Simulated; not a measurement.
**YMg3: a listed cell, distorted in several ways**

How do energy, forces, pressure and gap of YMg3 change under further strains and shifts, swapped elements, other functionals? Each case is one self-consistent run.

Computed with an electronic-structure code (DFT PBEsol, scalar-relativistic, plane waves, PAW, unless a step's input says otherwise).

**1. The structure to begin with**

The structure is tetragonal, space group P4/mmm (No. 123). Conventional cell: a = 4.887 Å, b = 4.887 Å, c = 4.220 Å, α = 90.00°, β = 90.00°, γ = 90.00°. Y (site symmetry 4/mmm) is surrounded by 12 Mg at 3.23 to 3.46 Å. Mg (site symmetry mmm) is surrounded by 4 Y at 3.23 Å and 8 Mg at 3.23 to 3.46 Å. Around Mg (site symmetry 4/mmm) lie 8 Mg at 3.23 Å and 4 Y at 3.46 Å.

As a file:

```
Y Mg
1.0
     4.88666    0.00000    0.00000
     0.00000    4.88666    0.00000
     0.00000    0.00000    4.21986
Y Mg
1 3
Direct
  0.00000 0.00000 0.50000
  0.00000 0.50000 0.00000
  0.50000 0.00000 0.00000
  0.50000 0.50000 0.50000
```

The structure comes from the Materials Project (structure only).

**2. Substitution of an element, cell strained: Mg → Zn, first probe**

Against the listed cell: Zn takes all sites of Mg, and lengths are scaled by 0.944 as a first guess of the size; strain xx, yy, zz, yz, xz, xy = -2.2, -2.2, -5.2, +0.0, +0.0, +0.0 %.

File input.yaml:

```yaml
crystal:
  lattice:
    - [4.5146414442, 0.0, 0.0]
    - [0.0, 4.5146414442, 0.0]
    - [0.0, 0.0, 3.7790715781]
  atoms:
    - { symbol: "Y", position: [0.0, 0.0, 0.5] }
    - { symbol: Zn, position: [0.0, 0.5, 0.0] }
    - { symbol: Zn, position: [0.5, 0.0, 0.0] }
    - { symbol: Zn, position: [0.5, 0.5, 0.5] }
basis:
  ecutwfc: 420
kpoints:
  mp_grid: { grid: [4, 4, 6] }
hamiltonian:
  xc: pbesol
scf:
  occupations: { method: gaussian, width: 0.1 }
output:
  forces: true
  stress: true
  eigenvalues: true
```

On the command line:

```sh
$ dft run input.yaml --threads 1 --pin off --max-ram 1331MiB --backend cpu --events-out ev --progress --plain --runs-dir out
```

Log, cut to the lines that bear on the results:

```text
Warning: RAYON_NUM_THREADS=1 ignored (pool sized by the plan → 1); use --threads N
[...]
Pseudopotentials: kind: paw
Pseudopotential: Y, paw, valence charge 11, recommended cutoff 420 eV (normal), Y.paw
Pseudopotential: Zn, paw, valence charge 12, recommended cutoff 420 eV (normal), Zn.paw
Functional definition: PBEsol
[...]
Crystal: 4 atoms, lattice volume = 77.025 Å³
Basis set: ecut = 420 eV, 1525 PW (Γ), exchange–correlation on 64×64×54 points (8 copies of the dense FFT grid, shifted against one another)
Bands: 29, of which v1, the nominal top of the filled ones, is band 24 counted from 1 (23 counted from 0)
Symmetry: 16 space group operations
Space group: P4/mmm (ITA 123), of the structure as read, at distance tolerance 4.3e-5 Å
k-points: 24 of 96
[...]
SCF iter   1: F=—  HF=-13638.364119 eV  |F-HF|=—  |Δ(HF+E_count)|=         —  Δρ=4.16e-3  dr2=9.84e-3  ethr=1.77e-3  ⟨swp⟩=5.9  Hψ=2842  notcnv=0
[...]
SCF iter   8: F=-13638.358028 eV  HF=-13638.358028 eV  |F-HF|=1.22e-8  |Δ(HF+E_count)|=   9.59e-8  Δρ=4.92e-6  dr2=1.38e-8  ethr=2.13e-10  ⟨swp⟩=6.8  Hψ=2755  notcnv=0
[...]
SCF converged after 8 iterations
Free energy (F): -13638.358028 eV
[...]
E sigma→0 (E₀):  -13638.347188 eV
Entropy (-TS):   -0.021679 eV (-5.420 meV/atom)
Fermi energy:    9.834101 eV
[...]
--- Forces (eV/Å), atoms counted from 1 ---
  atom   1  Y     -0.00000000     0.00000000     0.00000000
  atom   2  Zn     0.00000000     0.00000000     0.00000000
  atom   3  Zn     0.00000000    -0.00000000     0.00000000
  atom   4  Zn     0.00000000    -0.00000000     0.00000000
[...]
--- Stress (GPa, compression-positive) ---
       -4.084887       0.000000       0.000000
        0.000000      -4.084887       0.000000
        0.000000       0.000000       0.177990
  P = ⅓ Tr σ = -2.6639 GPa (-26.639 kbar)
--- Band table (eV; the first three rows and the last of 24) ---
  k-point 0: bands = ["-32.1081", "-12.2185", "-12.2185", "-12.0615", "1.8560", "2.6642", "2.6892", "2.7096", "2.7179", "2.7195", "2.7195", "3.0223", "3.0223", "3.1907", "3.2508", "3.3574", "3.3662", "3.3874", "3.5170", "3.5170", "7.9408", "9.4573", "9.6246", "9.6246", "12.1628", [...]
[...]
```

Run time: 8.2 s. Hardware: 1 thread of an x86-64 CPU, shared host; peak memory 0.38 GiB.

**3. Substitution of an element, cell strained: Mg → Zn**

Edit input.yaml of step 2 so:

```diff
@@ -13,3 +13,3 @@
 kpoints:
-  mp_grid: { grid: [4, 4, 6] }
+  mp_grid: { grid: [10, 10, 12] }
 hamiltonian:
```

On the command line:

```sh
$ dft run input.yaml --threads 1 --pin off --max-ram 1331MiB --backend cpu --events-out ev --progress --plain --runs-dir out
```

Log, cut to the lines that bear on the results:

```text
Warning: RAYON_NUM_THREADS=1 ignored (pool sized by the plan → 1); use --threads N
[...]
[... 4 set-up lines as earlier in the session ...]
[...]
Crystal: 4 atoms, lattice volume = 77.025 Å³
Basis set: ecut = 420 eV, 1525 PW (Γ), exchange–correlation on 64×64×54 points (8 copies of the dense FFT grid, shifted against one another)
Bands: 29, of which v1, the nominal top of the filled ones, is band 24 counted from 1 (23 counted from 0)
[... 2 set-up lines as earlier in the session ...]
k-points: 147 of 1200
[...]
SCF iter   1: F=—  HF=-13638.479759 eV  |F-HF|=—  |Δ(HF+E_count)|=         —  Δρ=4.14e-3  dr2=1.15e-2  ethr=1.77e-3  ⟨swp⟩=5.8  Hψ=17322  notcnv=0
[...]
SCF iter   8: F=-13638.472906 eV  HF=-13638.472906 eV  |F-HF|=1.82e-8  |Δ(HF+E_count)|=   5.19e-8  Δρ=5.73e-6  dr2=3.61e-8  ethr=2.13e-10  ⟨swp⟩=6.0  Hψ=19664  notcnv=0
[...]
SCF converged after 8 iterations
Free energy (F): -13638.472906 eV
[...]
E sigma→0 (E₀):  -13638.465714 eV
Entropy (-TS):   -0.014384 eV (-3.596 meV/atom)
Fermi energy:    9.871424 eV
[...]
--- Forces (eV/Å), atoms counted from 1 ---
  atom   1  Y     -0.00000000    -0.00000000     0.00000000
  atom   2  Zn     0.00000000     0.00000000     0.00000000
  atom   3  Zn     0.00000000     0.00000000     0.00000000
  atom   4  Zn     0.00000000     0.00000000     0.00000000
[...]
--- Stress (GPa, compression-positive) ---
       -4.016696       0.000000       0.000000
        0.000000      -4.016696       0.000000
        0.000000       0.000000      -0.036870
  P = ⅓ Tr σ = -2.6901 GPa (-26.901 kbar)
--- Band table (eV; the first three rows and the last of 147) ---
[... band rows left out ...]
[...]
```

It took 40 s on 1 thread of an x86-64 CPU, shared host; peak memory 0.54 GiB.

**4. A run with other settings**

Edit input.yaml of step 3 so:

```diff
@@ -13,3 +13,3 @@
 kpoints:
-  mp_grid: { grid: [10, 10, 12] }
+  mp_grid: { grid: [1, 1, 1] }
 hamiltonian:
@@ -18,5 +18,6 @@
   occupations: { method: gaussian, width: 0.1 }
+  max_iter: 75
 output:
   forces: true
+  eigenvalues: true
   stress: true
-  eigenvalues: true
```

On the command line:

```sh
$ dft run input.yaml --threads 1 --pin off --max-ram 1331MiB --backend cpu --events-out ev --progress --plain --runs-dir out
```

Log, cut to the lines that bear on the results:

```text
Warning: RAYON_NUM_THREADS=1 ignored (pool sized by the plan → 1); use --threads N
[...]
[... 4 set-up lines as earlier in the session ...]
[...]
Crystal: 4 atoms, lattice volume = 77.025 Å³
Basis set: ecut = 420 eV, 1525 PW (Γ), exchange–correlation on 64×64×54 points (8 copies of the dense FFT grid, shifted against one another)
Bands: 29, of which v1, the nominal top of the filled ones, is band 24 counted from 1 (23 counted from 0)
[... 2 set-up lines as earlier in the session ...]
k-points: 1
[...]
SCF iter   1: F=—  HF=-13635.215957 eV  |F-HF|=—  |Δ(HF+E_count)|=         —  Δρ=2.54e-2  dr2=4.57e-1  ethr=1.77e-3  ⟨swp⟩=6.0  Hψ=112  notcnv=0
[...]
SCF iter  10: F=-13635.143243 eV  HF=-13635.143243 eV  |F-HF|=1.15e-7  |Δ(HF+E_count)|=   8.80e-8  Δρ=9.35e-6  dr2=4.21e-8  ethr=2.13e-10  ⟨swp⟩=9.0  Hψ=171  notcnv=0
[...]
SCF converged after 10 iterations
Free energy (F): -13635.143243 eV
[...]
E sigma→0 (E₀):  -13635.090344 eV
Entropy (-TS):   -0.105798 eV (-26.450 meV/atom)
Fermi energy:    9.690339 eV
[...]
--- Forces (eV/Å), atoms counted from 1 ---
  atom   1  Y     -0.00000000     0.00000000     0.00000000
  atom   2  Zn     0.00000000     0.00000000     0.00000000
  atom   3  Zn     0.00000000     0.00000000     0.00000000
  atom   4  Zn    -0.00000000     0.00000000     0.00000000
[...]
--- Stress (GPa, compression-positive) ---
       19.163780       0.000000       0.000000
        0.000000      19.163780       0.000000
        0.000000       0.000000     -36.697986
  P = ⅓ Tr σ = 0.5432 GPa (5.432 kbar)
--- Band table (eV) ---
[... band rows left out ...]
```

Wall time 2.2 s (1 thread of an x86-64 CPU, shared host); peak memory 0.31 GiB.

**5. A look at that input**

The run converged and reported no error. That alone doesn't make the input a sound one.

Look at the input: kpoints.mp_grid.grid is [1, 1, 1]. One k-point can't sample the Brillouin zone of so small a cell.

The way back: set kpoints.mp_grid.grid to [10, 10, 12].

```csv
run,ending,energy change,pressure (GPa),gap (eV),force (eV/Å),cycles,time
step 3,converged,0,-2.7,0.00,0.00,8,40 s
altered,converged,+832.4 meV/atom,0.5,0.00,0.00,10,2.2 s
```

Changing the k-point mesh moves the energy by +832.4 meV/atom, and the pressure goes from -2.7 to 0.5 GPa. The energy is not variational in the mesh, so the sign tells nothing. Cost: 10 SCF cycles against 8, 2.2 s against 40 s.

**6. A change within a subgroup**

What differs from the listed cell: strain xx, yy, zz, yz, xz, xy = -4.3, -4.3, +4.7, +0.0, +0.0, +0.0 %; atoms moved by 0.03 Å root mean square, at most 0.04 Å.

File input.yaml:

```yaml
crystal:
  lattice:
    - [4.6774134007, 0.0, 0.0]
    - [0.0, 4.6774134007, 0.0]
    - [0.0, 0.0, 4.4189530681]
  atoms:
    - { symbol: "Y", position: [0.0, 0.0, 0.5] }
    - { symbol: Mg, position: [0.0, 0.5, 0.0100539843] }
    - { symbol: Mg, position: [0.5, 0.0, -0.0100539843] }
    - { symbol: Mg, position: [0.5, 0.5, 0.5] }
basis:
  ecutwfc: 420
kpoints:
  mp_grid: { grid: [8, 8, 8] }
hamiltonian:
  xc: pbesol
scf:
  occupations: { method: gaussian, width: 0.1 }
output:
  forces: true
  stress: true
  eigenvalues: true
```

On the command line:

```sh
$ dft run input.yaml --threads 1 --pin off --max-ram 1331MiB --backend cpu --events-out ev --progress --plain --runs-dir out
```

Log, cut to the lines that bear on the results:

```text
Warning: RAYON_NUM_THREADS=1 ignored (pool sized by the plan → 1); use --threads N
[...]
[... 2 set-up lines as earlier in the session ...]
Pseudopotential: Mg, paw, valence charge 10, recommended cutoff 420 eV (normal), Mg.paw
[... 1 set-up line as earlier in the session ...]
[...]
Crystal: 4 atoms, lattice volume = 96.679 Å³
Basis set: ecut = 420 eV, 1895 PW (Γ), exchange–correlation on 64×64×60 points (8 copies of the dense FFT grid, shifted against one another)
Bands: 25, of which v1, the nominal top of the filled ones, is band 21 counted from 1 (20 counted from 0)
Symmetry: 8 space group operations
Space group: P-4m2 (ITA 115), of the structure as read, at distance tolerance 4.6e-5 Å
k-points: 75 of 512 (time reversal used)
[...]
SCF iter   1: F=—  HF=-9531.502379 eV  |F-HF|=—  |Δ(HF+E_count)|=         —  Δρ=3.12e-3  dr2=1.49e-2  ethr=1.77e-3  ⟨swp⟩=5.7  Hψ=7870  notcnv=0
[...]
SCF iter   6: F=-9531.497257 eV  HF=-9531.497257 eV  |F-HF|=5.80e-9  |Δ(HF+E_count)|=   1.68e-7  Δρ=4.47e-6  dr2=2.43e-8  ethr=2.44e-10  ⟨swp⟩=6.5  Hψ=7338  notcnv=0
[...]
SCF converged after 6 iterations
Free energy (F): -9531.497257 eV
[...]
E sigma→0 (E₀):  -9531.487496 eV
Entropy (-TS):   -0.019523 eV (-4.881 meV/atom)
Fermi energy:    6.974351 eV
[...]
--- Forces (eV/Å), atoms counted from 1 ---
  atom   1  Y     -0.00000000     0.00000000     0.00000000
  atom   2  Mg    -0.00000000     0.00000000    -0.18350340
  atom   3  Mg    -0.00000000     0.00000000     0.18350340
  atom   4  Mg    -0.00000000     0.00000000     0.00000000
[...]
--- Stress (GPa, compression-positive) ---
        0.977899       0.000000       0.000000
        0.000000       0.977899       0.000000
        0.000000       0.000000       1.313310
  P = ⅓ Tr σ = 1.0897 GPa (10.897 kbar)
--- Band table (eV; the first three rows and the last of 75) ---
[... band rows left out ...]
[...]
```

It took 24 s on 1 thread of an x86-64 CPU, shared host; peak memory 0.47 GiB.

**7. Changed: occupations.method tetrahedron_uncorrected, width left out**

Edit input.yaml of step 6 so:

```diff
@@ -17,6 +17,6 @@
 scf:
-  occupations: { method: gaussian, width: 0.1 }
+  occupations: { method: tetrahedron_uncorrected }
 output:
   forces: true
+  eigenvalues: true
   stress: true
-  eigenvalues: true
```

On the command line:

```sh
$ dft run input.yaml --threads 1 --pin off --max-ram 1331MiB --backend cpu --events-out ev --progress --plain --runs-dir out
```

Log, cut to the lines that bear on the results:

```text
Warning: RAYON_NUM_THREADS=1 ignored (pool sized by the plan → 1); use --threads N
[...]
[... 4 set-up lines as earlier in the session ...]
[...]
Crystal: 4 atoms, lattice volume = 96.679 Å³
Basis set: ecut = 420 eV, 1895 PW (Γ), exchange–correlation on 64×64×60 points (8 copies of the dense FFT grid, shifted against one another)
Bands: 25, of which v1, the nominal top of the filled ones, is band 21 counted from 1 (20 counted from 0)
[... 2 set-up lines as earlier in the session ...]
k-points: 75 of 512 (time reversal used)
[...]
SCF iter   1: F=—  HF=-9531.427450 eV  |F-HF|=—  |Δ(HF+E_count)|=         —  Δρ=3.03e-3  dr2=1.36e-2  ethr=1.77e-3  ⟨swp⟩=5.9  Hψ=7406  notcnv=0
[...]
SCF iter   6: F=-9531.423156 eV  HF=-9531.423156 eV  |F-HF|=4.39e-9  |Δ(HF+E_count)|=   1.01e-7  Δρ=3.98e-6  dr2=1.98e-8  ethr=2.44e-10  ⟨swp⟩=5.3  Hψ=6341  notcnv=0
[...]
SCF converged after 6 iterations
Free energy (F): -9531.423156 eV
[...]
E sigma→0 (E₀):  -9531.423156 eV
Entropy (-TS):   -0.000547 eV (-0.137 meV/atom)
Fermi energy:    6.971326 eV
[...]
--- Forces (eV/Å), atoms counted from 1 ---
  atom   1  Y     -0.00000000     0.00000000     0.00000000
  atom   2  Mg    -0.00000000     0.00000000    -0.18164311
  atom   3  Mg     0.00000000     0.00000000     0.18164311
  atom   4  Mg    -0.00000000     0.00000000     0.00000000
[...]
--- Stress (GPa, compression-positive) ---
        1.081447       0.000000       0.000000
        0.000000       1.081447       0.000000
        0.000000       0.000000       1.051511
  P = ⅓ Tr σ = 1.0715 GPa (10.715 kbar)
--- Band table (eV; the first three rows and the last of 75) ---
[... band rows left out ...]
[...]
```

Run time: 25 s. Hardware: 1 thread of an x86-64 CPU, shared host; peak memory 0.46 GiB.

```csv
run,ending,energy change,pressure (GPa),gap (eV),force (eV/Å),cycles,time
step 6,converged,0,1.1,0.00,0.18,6,24 s
variant,converged,+16.1 meV/atom (σ→0),1.1,0.00,0.18,6,25 s
```

Changing the smearing moves the energy by +16.1 meV/atom (σ→0 values).

**8. Functional and cell changed: r2SCAN**

What differs from the listed cell: strain xx, yy, zz, yz, xz, xy = +1.3, +1.3, +1.3, +0.0, +0.0, +0.0 %.

File input.yaml:

```yaml
crystal:
  lattice:
    - [4.9515550373, 0.0, 0.0]
    - [0.0, 4.9515550373, 0.0]
    - [0.0, 0.0, 4.2758998117]
  atoms:
    - { symbol: "Y", position: [0.0, 0.0, 0.5] }
    - { symbol: Mg, position: [0.0, 0.5, 0.0] }
    - { symbol: Mg, position: [0.5, 0.0, 0.0] }
    - { symbol: Mg, position: [0.5, 0.5, 0.5] }
basis:
  ecutwfc: 500
kpoints:
  mp_grid: { grid: [10, 10, 10] }
hamiltonian:
  xc: r2scan
scf:
  occupations: { method: gaussian, width: 0.1 }
output:
  forces: true
  stress: true
  eigenvalues: true
```

On the command line:

```sh
$ dft run input.yaml --threads 1 --pin off --max-ram 1331MiB --backend cpu --events-out ev --progress --plain --runs-dir out
```

Log, cut to the lines that bear on the results:

```text
Warning: RAYON_NUM_THREADS=1 ignored (pool sized by the plan → 1); use --threads N
[...]
[... 1 set-up line as earlier in the session ...]
Pseudopotential: Y, paw, valence charge 11, recommended cutoff 500 eV (meta_gga), Y.paw
Pseudopotential: Mg, paw, valence charge 10, recommended cutoff 500 eV (meta_gga), Mg.paw
Functional definition: r2SCAN
[...]
Crystal: 4 atoms, lattice volume = 104.836 Å³
Basis set: ecut = 500 eV, 2627 PW (Γ), exchange–correlation on 160×160×128 points (64 copies of the dense FFT grid, shifted against one another)
Bands: 25, of which v1, the nominal top of the filled ones, is band 21 counted from 1 (20 counted from 0)
[... 1 set-up line as earlier in the session ...]
Space group: P4/mmm (ITA 123), of the structure as read, at distance tolerance 4.7e-5 Å
k-points: 126 of 1000
[...]
SCF iter   1: F=—  HF=-9639.187736 eV  |F-HF|=—  |Δ(HF+E_count)|=         —  Δρ=7.46e-3  dr2=7.69e-2  dr2_τ=2.78e-3  ethr=1.77e-3  ⟨swp⟩=5.5  Hψ=11751  notcnv=0
[...]
SCF iter   8: F=-9639.211423 eV  HF=-9639.211423 eV  |F-HF|=2.26e-9  |Δ(HF+E_count)|=   8.94e-8  Δρ=2.62e-6  dr2=7.31e-9  dr2_τ=3.75e-10  ethr=2.44e-10  ⟨swp⟩=6.3  Hψ=13081  notcnv=0
[...]
SCF converged after 8 iterations
Free energy (F): -9639.211423 eV
[...]
E sigma→0 (E₀):  -9639.201492 eV
Entropy (-TS):   -0.019862 eV (-4.966 meV/atom)
Fermi energy:    6.274701 eV
[...]
--- Forces (eV/Å), atoms counted from 1 ---
  atom   1  Y      0.00000000    -0.00000000     0.00000000
  atom   2  Mg     0.00000000    -0.00000000     0.00000000
  atom   3  Mg     0.00000000    -0.00000000     0.00000000
  atom   4  Mg     0.00000000     0.00000000     0.00000000
[...]
--- Stress (GPa, compression-positive) ---
       -1.436102       0.000000       0.000000
        0.000000      -1.436102       0.000000
        0.000000       0.000000      -0.914796
  P = ⅓ Tr σ = -1.2623 GPa (-12.623 kbar)
--- Band table (eV; the first three rows and the last of 126) ---
[... band rows left out ...]
[...]
```

Run time: 76 s. Hardware: 1 thread of an x86-64 CPU, shared host; peak memory 0.81 GiB.

**9. Results**

| step | case | energy (meV/atom) | pressure (GPa) | largest force (eV/Å) | gap on the mesh (eV) |
| --- | --- | --- | --- | --- | --- |
| 3 | substitution of an element, cell strained: Mg → Zn | n/a | -2.7 | 0.00 | 0.00 |
| 6 | a change within a subgroup | +0.0 | 1.1 | 0.18 | 0.00 |
| 8 | functional and cell changed: r2SCAN | n/a | -1.3 | 0.00 | 0.00 |

Energies are counted from step 6, with the smearing taken to zero. Other atoms or functionals have another zero of energy (n/a). A gap of 0.00 means none on the mesh at this level.
